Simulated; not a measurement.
# KHF2: short molecular dynamics

Aim: for KHF2, run short molecular dynamics at set temperatures.

Computed with an electronic-structure code (DFT PBE, scalar-relativistic, plane waves, PAW, unless a step's input says otherwise).

## Step 1: The starting structure

It takes space group I4/mcm (No. 140, tetragonal). The conventional cell has a = 5.670 Å, b = 5.670 Å, c = 6.810 Å, α = 90.00°, β = 90.00°, γ = 90.00°. K (site symmetry 422) is surrounded by 8 F at 2.77 Å. H (site symmetry mmm) is surrounded by 2 F at 1.13 Å. F (site symmetry m2m) is surrounded by 1 H at 1.13 Å.

Coordinates:

```cif
data_structure
_symmetry_space_group_name_H-M 'P 1'
_symmetry_Int_Tables_number 1
_cell_length_a 5.2601
_cell_length_b 5.2601
_cell_length_c 5.2601
_cell_angle_alpha 114.774
_cell_angle_beta 114.774
_cell_angle_gamma 99.319
_cell_volume 109.47
loop_
_atom_site_label
_atom_site_type_symbol
_atom_site_fract_x
_atom_site_fract_y
_atom_site_fract_z
_atom_site_occupancy
K1 K 0.25000 0.25000 0.00000 1
K2 K 0.75000 0.75000 0.00000 1
H1 H 0.50000 0.00000 0.50000 1
H2 H 0.00000 0.50000 0.50000 1
F1 F 0.64080 0.14080 0.78160 1
F2 F 0.14080 0.35920 0.50000 1
F3 F 0.35920 0.85920 0.21840 1
F4 F 0.85920 0.64080 0.50000 1
```

The structure comes from the Crystallography Open Database.

## Step 2: Probe: one point at the start

Input file input.yaml:

```yaml
crystal:
  lattice:
    - [-2.835, 2.835, 3.405]
    - [2.835, -2.835, 3.405]
    - [2.835, 2.835, -3.405]
  atoms:
    - { symbol: K, position: [0.25, 0.25, 0.0] }
    - { symbol: K, position: [0.75, 0.75, 0.0] }
    - { symbol: H, position: [0.5, 0.0, 0.5] }
    - { symbol: H, position: [0.0, 0.5, 0.5] }
    - { symbol: F, position: [0.6408, 0.1408, 0.7816] }
    - { symbol: F, position: [0.1408, 0.3592, 0.5] }
    - { symbol: F, position: [0.3592, 0.8592, 0.2184] }
    - { symbol: F, position: [0.8592, 0.6408, 0.5] }
basis:
  ecutwfc: 420
kpoints:
  mp_grid: { grid: [4, 4, 4] }
hamiltonian:
  xc: pbe
scf:
  occupations: { method: gaussian, width: 0.1 }
output:
  forces: true
  stress: true
  eigenvalues: true
```

Run with:

```
> dft run input.yaml --threads 4 --pin off --max-ram 5120MiB --backend cpu --events-out ev --progress --plain --runs-dir out
```

Output (excerpt; [...] marks lines left out):

```text
[...]
SCF converged after 6 iterations
Free energy (F): -6347.875312 eV
[...]
E sigma→0 (E₀):  -6347.875312 eV
Fermi energy:    3.489978 eV
[...]
--- Forces (eV/Å), atoms counted from 1 ---
  atom   1  K     -0.00000000     0.00000000     0.00000000
  atom   2  K     -0.00000000     0.00000000     0.00000000
  atom   3  H      0.00000000    -0.00000000     0.00000000
  atom   4  H      0.00000000     0.00000000     0.00000000
  atom   5  F      0.37563532     0.37563532     0.00000000
  atom   6  F     -0.37563532     0.37563532    -0.00000000
  atom   7  F     -0.37563532    -0.37563532     0.00000000
  atom   8  F      0.37563532    -0.37563532     0.00000000
[...]
--- Stress (GPa, compression-positive) ---
        2.821517       0.000000       0.000000
        0.000000       2.821517       0.000000
        0.000000       0.000000       1.094187
  P = ⅓ Tr σ = 2.2457 GPa (22.457 kbar)
--- Band table (eV; the first three rows and the last of 13) ---
[...]
```

It took 0.53 s on 4 threads of an x86-64 CPU, shared host; peak memory 0.44 GiB.

The cell is taken as given, not relaxed at this level.

## Step 3: Reference: the perfect supercell

Input file input.yaml:

```yaml
crystal:
  lattice:
    - [5.67, 0.0, 0.0]
    - [0.0, 5.67, 0.0]
    - [0.0, 0.0, 6.81]
  atoms:
    - { symbol: K, position: [0.0, 0.0, 0.25] }
    - { symbol: K, position: [0.5, 0.5, 0.75] }
    - { symbol: K, position: [0.0, 0.0, 0.75] }
    - { symbol: K, position: [0.5, 0.5, 0.25] }
    - { symbol: H, position: [0.0, 0.5, 0.0] }
    - { symbol: H, position: [0.5, 0.0, 0.5] }
    - { symbol: H, position: [0.5, 0.0, 0.0] }
    - { symbol: H, position: [0.0, 0.5, 0.5] }
    - { symbol: F, position: [0.1408, 0.6408, 0.0] }
    - { symbol: F, position: [0.6408, 0.1408, 0.5] }
    - { symbol: F, position: [0.3592, 0.1408, 0.0] }
    - { symbol: F, position: [0.8592, 0.6408, 0.5] }
    - { symbol: F, position: [0.3592, 0.8592, 0.5] }
    - { symbol: F, position: [0.8592, 0.3592, 0.0] }
    - { symbol: F, position: [0.1408, 0.3592, 0.5] }
    - { symbol: F, position: [0.6408, 0.8592, 0.0] }
  symmetry: { detect: false }
basis:
  ecutwfc: 420
kpoints:
  mp_grid: { grid: [2, 2, 2], shift: [0.5, 0.5, 0.5] }
hamiltonian:
  xc: pbe
scf:
  occupations: { method: gaussian, width: 0.1 }
output:
  forces: true
  stress: true
  eigenvalues: true
```

Run with:

```
> dft run input.yaml --threads 4 --pin off --max-ram 5120MiB --backend cpu --events-out ev --progress --plain --runs-dir out
```

Output (excerpt; [...] marks lines left out):

```text
Warning: RAYON_NUM_THREADS=4 ignored (pool sized by the plan → 4); use --threads N
[...]
Pseudopotentials: kind: paw
Pseudopotential: K, paw, valence charge 9, recommended cutoff 420 eV (normal), K.paw
Pseudopotential: H, paw, valence charge 1, recommended cutoff 420 eV (normal), H.paw
Pseudopotential: F, paw, valence charge 7, recommended cutoff 420 eV (normal), F.paw
Functional definition: PBE
[...]
Crystal: 16 atoms, lattice volume = 218.934 Å³
Basis set: ecut = 420 eV, 4283 PW (Γ), exchange–correlation on 80×80×96 points (8 copies of the dense FFT grid, shifted against one another)
Bands: 64, of which v1, the nominal top of the filled ones, is band 48 counted from 1 (47 counted from 0)
Symmetry: 1 space group operations
k-points: 4 of 8 (time reversal used)
[...]
SCF iter   1: F=—  HF=-12695.750192 eV  |F-HF|=—  |Δ(HF+E_count)|=         —  Δρ=1.45e-3  dr2=2.44e-3  ethr=1.77e-3  ⟨swp⟩=10.0  Hψ=1330  notcnv=0  defer=8
[...]
SCF iter   6: F=-12695.753407 eV  HF=-12695.753407 eV  |F-HF|=6.29e-9  |Δ(HF+E_count)|=   2.69e-7  Δρ=5.49e-6  dr2=3.96e-8  ethr=1.04e-10  ⟨swp⟩=8.0  Hψ=1039  notcnv=0
[...]
SCF converged after 6 iterations
Free energy (F): -12695.753407 eV
[...]
E sigma→0 (E₀):  -12695.753407 eV
Fermi energy:    4.018167 eV
[...]
--- Forces (eV/Å), atoms counted from 1 ---
  atom   1  K      0.00000567    -0.00001912    -0.00000427
  atom   2  K      0.00000055     0.00001816     0.00000067
  atom   3  K      0.00000887    -0.00001999    -0.00000190
  atom   4  K     -0.00001047     0.00000609     0.00000086
  atom   5  H     -0.00005949    -0.00005969    -0.00000038
  atom   6  H      0.00003955     0.00003996    -0.00000094
  atom   7  H     -0.00000398     0.00000799     0.00000103
  atom   8  H      0.00002346    -0.00002610     0.00000066
[...]
--- Stress (GPa, compression-positive) ---
        2.828436       0.000048       0.000005
        0.000048       2.828431       0.000003
        0.000005       0.000003       1.099911
  P = ⅓ Tr σ = 2.2523 GPa (22.523 kbar)
--- Band table (eV) ---
[...]
```

It took 0.78 s on 4 threads of an x86-64 CPU, shared host; peak memory 0.59 GiB.

## Step 4: Molecular dynamics, 450 K

150 steps of 0.5 fs with a Langevin thermostat, velocities drawn for 450 K, at 1.01 times the reference volume.

Changes to input.yaml since step 3:

```diff
@@ -2,5 +2,5 @@
   lattice:
-    - [5.67, 0.0, 0.0]
-    - [0.0, 5.67, 0.0]
-    - [0.0, 0.0, 6.81]
+    - [5.6888373477, 0.0, 0.0]
+    - [0.0, 5.6888373477, 0.0]
+    - [0.0, 0.0, 6.8326247509]
   atoms:
@@ -22,3 +22,2 @@
     - { symbol: F, position: [0.6408, 0.8592, 0.0] }
-  symmetry: { detect: false }
 basis:
@@ -30,3 +29,5 @@
 scf:
-  occupations: { method: gaussian, width: 0.1 }
+  occupations: { method: fermi_dirac, width: 0.0388 }
+  lower_state_search: "off"
+  convergence: { dr2_threshold: 1.0e-07 }
 output:
@@ -34,2 +35,9 @@
   stress: true
-  eigenvalues: true
+md:
+  timestep: 0.5
+  n_steps: 150
+  ensemble: nvt_langevin
+  temperature: 450.0
+  initial_velocities: maxwell_boltzmann
+  seed: 70670
+  friction: 0.005
```

Run with:

```
> dft run input.yaml --threads 4 --pin off --max-ram 5120MiB --backend cpu --events-out ev --progress --plain --runs-dir out
```

Output (excerpt; [...] marks lines left out):

```text
Warning: md: disabling space-group detection — thermal motion breaks the input geometry's symmetry, so no spatial operation reduces the k-mesh or symmetrises the density; time reversal is kept, so that k and −k are solved as one point where they differ and the mesh holds both, and exact [...]
Warning: output.stress: scf.convergence.dr2_threshold = 1e-7 eV (the SCF's general default) is looser than the 1.6e-9 eV advised for a printed stress (1e-10 eV for each atom of the cell: 16). What an SCF threshold leaves in a stress goes as its square root, and in the free energy as the [...]
Warning: RAYON_NUM_THREADS=4 ignored (pool sized by the plan → 4); use --threads N
[...]
[... 5 set-up lines as earlier in the session ...]
[...]
Crystal: 16 atoms, lattice volume = 221.123 Å³
Basis set: ecut = 420 eV, 4355 PW (Γ), exchange–correlation on 80×80×96 points (8 copies of the dense FFT grid, shifted against one another)
Bands: 64, of which v1, the nominal top of the filled ones, is band 48 counted from 1 (47 counted from 0)
[... 1 set-up line as earlier in the session ...]
k-points: 4 of 8 (time reversal used)
[...]
SCF iter   1: F=—  HF=-12695.774828 eV  |F-HF|=—  |Δ(HF+E_count)|=         —  Δρ=1.36e-3  dr2=2.07e-3  ethr=1.77e-3  ⟨swp⟩=7.0  Hψ=1199  notcnv=0  defer=8
[...]
md step     0: t =     0.00 fs  T =   421.9 K  F+E_penalty+E_count = -12695.77787746 eV  E_kin = 0.872505 eV  P_inst = 2.1818 GPa  (6 SCF iters)
[...]
md step    13: t =     6.50 fs  T =   319.8 K  F+E_penalty+E_count = -12695.47832415 eV  E_kin = 0.661484 eV  P_inst = 1.9499 GPa  (3 SCF iters)
[...]
md step    26: t =    13.00 fs  T =   372.0 K  F+E_penalty+E_count = -12695.62558915 eV  E_kin = 0.769387 eV  P_inst = 2.0961 GPa  (4 SCF iters)
[...]
md step    39: t =    19.50 fs  T =   279.8 K  F+E_penalty+E_count = -12695.46233636 eV  E_kin = 0.578583 eV  P_inst = 0.9985 GPa  (4 SCF iters)
[...]
md step    50: t =    25.00 fs  T =   274.8 K  F+E_penalty+E_count = -12695.42755948 eV  E_kin = 0.568279 eV  P_inst = 1.0449 GPa  (6 SCF iters)
md step    51: t =    25.50 fs  T =   281.3 K  F+E_penalty+E_count = -12695.43905535 eV  E_kin = 0.581781 eV  P_inst = 1.0953 GPa  (4 SCF iters)
```

## Step 5: The log goes on: dynamics (nvt_langevin) at 450 K, volume x 1.01

The log, continued (excerpt; [...] marks lines left out):

```text
md step    52: t =    26.00 fs  T =   295.8 K  F+E_penalty+E_count = -12695.45048573 eV  E_kin = 0.611862 eV  P_inst = 1.1465 GPa  (4 SCF iters)
[...]
md step    76: t =    38.00 fs  T =   154.7 K  F+E_penalty+E_count = -12695.26407079 eV  E_kin = 0.319975 eV  P_inst = 1.5726 GPa  (4 SCF iters)
[...]
md step   100: t =    50.00 fs  T =   117.2 K  F+E_penalty+E_count = -12695.14648588 eV  E_kin = 0.242432 eV  P_inst = 2.6933 GPa  (6 SCF iters)
[...]
md step   124: t =    62.00 fs  T =   161.1 K  F+E_penalty+E_count = -12695.16725880 eV  E_kin = 0.333122 eV  P_inst = 2.6723 GPa  (4 SCF iters)
[...]
md step   148: t =    74.00 fs  T =   222.9 K  F+E_penalty+E_count = -12695.31130796 eV  E_kin = 0.460979 eV  P_inst = 1.6376 GPa  (4 SCF iters)
md step   149: t =    74.50 fs  T =   209.1 K  F+E_penalty+E_count = -12695.30459370 eV  E_kin = 0.432418 eV  P_inst = 1.5365 GPa  (4 SCF iters)
[...]
SCF converged after 7 iterations
Free energy (F): -12695.296159 eV
[...]
E sigma→0 (E₀):  -12695.296159 eV
Fermi energy:    3.939009 eV
[...]
--- Forces (eV/Å), atoms counted from 1 ---
  atom   1  K      0.34769301     0.31216645     0.08466486
  atom   2  K     -0.24508842    -0.20480558    -0.07624082
  atom   3  K      0.12679946     0.16584646     0.07036718
  atom   4  K      0.00315692     0.01280260     0.10707359
  atom   5  H      0.47668902    -0.36607539     0.61399835
  atom   6  H      0.31827491    -0.06620267     0.14333232
  atom   7  H     -0.34013060     0.21234699     0.29749590
  atom   8  H     -0.04167289    -0.61929096     0.35919191
[...]
--- Stress (GPa, compression-positive) ---
        1.003258       0.197963       0.311855
        0.197962       1.031957      -0.095831
        0.311855      -0.095831       1.734399
  P = ⅓ Tr σ = 1.2565 GPa (12.565 kbar)
--- MD trajectory: 150 steps, t = 0.0 → 75.0 fs ---
  final state: T = 207.7 K   F+E_penalty+E_count = -12695.29615881 eV   E_kin = 0.429498 eV
```

Run time: 72 s. Hardware: 4 threads of an x86-64 CPU, shared host; peak memory 0.62 GiB.

(Continued in part 2 of 2.)
